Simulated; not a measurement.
Crystal: HfZrCN.

```xyz
4
Lattice="1.6376 0.9455 5.3616 -1.6376 0.9455 5.3616 0.0000 -1.8909 5.3616" Properties=species:S:1:pos:R:3 pbc="T T T"
Hf    0.0000    0.0000    0.0154
Zr    0.0000    0.0000    8.0215
N     0.0000    0.0000    4.0598
C     0.0000    0.0000   12.0305
```

The cell comes from a database or a generator and needn't be the stable form of this composition.

Base run:

- Program: an electronic-structure code
- Functional: PBEsol
- Potentials or basis: all-electron LAPW, scalar-relativistic
- Cutoff: 302 eV
- Density cutoff: 1206 eV
- Basis error allowed: 0.002 eV/atom
- k mesh: 9 × 9 × 9
- Occupations: fermi-dirac, width 0.05 eV
- Spin: no spin polarisation

Its results: pressure -7.6 GPa; largest force 0.215 eV/Å.

Task: The run is repeated on the same cell with these changes: functional from PBEsol to LDA. What comes out?

Result: Pressure -12.6 GPa; largest force 0.183 eV/Å.

LDA binds more tightly than PBEsol, so the same cell stands under less pressure.

Not every run made on this cell is shown here.

Wall times with 4 atoms in the input: LDA band structure, 1.7 min; PBEsol band structure, 1.7 min. They ran on 2 threads of Arm Neoverse V1. Each time covers all that its run computed. The hosts were shared with other jobs. The program was a development build.
